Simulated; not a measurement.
Program: an electronic-structure code.

Input:

```yaml
crystal:
  lattice:
    - [-2.694277, -4.666624, 0.0]
    - [4.041415, -2.333312, 0.0]
    - [0.0, 0.0, 4.376019]
  atoms:
    - { symbol: Be, position: [0.45054722, 0.32162993, -0.01578067] }
    - { symbol: Be, position: [0.45927724, 0.6620504, 0.48190188] }
    - { symbol: O, position: [0.4894557, 0.34527202, 0.34417192] }
    - { symbol: O, position: [0.39824743, 0.61535959, 0.83009154] }
    - { symbol: Be, position: [0.24281657, 0.83596995, 0.02073624] }
    - { symbol: Be, position: [0.25306518, 0.18510099, 0.51271859] }
    - { symbol: O, position: [0.24289823, 0.86895353, 0.38449232] }
    - { symbol: O, position: [0.22220642, 0.1456282, 0.87981199] }
    - { symbol: Be, position: [-0.0007102, 0.33198616, 0.04123104] }
    - { symbol: Be, position: [0.02979215, 0.69158861, 0.56516681] }
    - { symbol: O, position: [0.03957557, 0.39178599, 0.41086969] }
    - { symbol: O, position: [0.00083225, 0.6683891, 0.93664975] }
    - { symbol: Be, position: [0.68876975, 0.63383297, -0.15185881] }
    - { symbol: Be, position: [0.7712421, 0.27586192, 0.47841292] }
    - { symbol: O, position: [0.73895975, 0.77391279, 0.53738556] }
    - { symbol: O, position: [0.72609931, 0.29204825, 0.82535633] }
    - { symbol: Ge, position: [0.75367942, -0.0509578, 0.14690957] }
basis:
  ecutwfc: 420.0
kpoints:
  mp_grid: { grid: [3, 3, 3] }
hamiltonian:
  xc: pbe
  pseudopotentials: { kind: paw, paw: { folder: soft_1 } }
scf:
  occupations: { method: fermi_dirac, width: 0.05 }
  lower_state_search: "off"
  max_iter: 96
neb:
  images: 0
  f_tol: 0.03
  initial_path: idpp
  max_iterations: 8
  final_atoms:
    - { symbol: Be, position: [0.52436441, 0.2596452, 0.00895861] }
    - { symbol: Be, position: [0.48027234, 0.68382113, 0.32449535] }
    - { symbol: O, position: [0.4905261, 0.32143304, 0.35438965] }
    - { symbol: O, position: [0.72234332, 0.49053319, 0.92016168] }
    - { symbol: Be, position: [0.21224362, 0.94680257, 0.05722719] }
    - { symbol: Be, position: [0.23011106, 0.23223481, 0.51254842] }
    - { symbol: O, position: [0.18662897, 0.92455407, 0.3916244] }
    - { symbol: O, position: [0.22980941, 0.24533892, 0.88415872] }
    - { symbol: Be, position: [0.00407169, 0.43063588, 0.02266099] }
    - { symbol: Be, position: [-0.01888961, 0.71763596, 0.5121121] }
    - { symbol: O, position: [-0.01425165, 0.39173246, 0.3910124] }
    - { symbol: O, position: [0.04605194, 0.7461447, 0.87211502] }
    - { symbol: Be, position: [0.79876396, 0.81883294, 0.01070413] }
    - { symbol: Be, position: [0.73725674, 0.180439, 0.48955828] }
    - { symbol: O, position: [0.7472237, 0.85856541, 0.3456394] }
    - { symbol: O, position: [0.67480694, 0.04444152, 0.81615296] }
    - { symbol: Ge, position: [0.4457122, -0.28933882, -0.21173065] }
  order_check: true
```

Run as:

```bash
$ dft run input.yaml --threads 1 --pin off --max-ram 3072MiB --backend cpu --events-out ev --progress --plain --runs-dir out
```

Q: What happens when this is run?

A: The input was rejected before any iteration.

```
Error: invalid value for `neb.images`: must be ≥ 1; got 0
```

The PBE path search behind this (17 atoms in its input) lasted 0.03 s of wall time on one thread of Arm Neoverse V2. The host was shared with other jobs. The program was a development build.
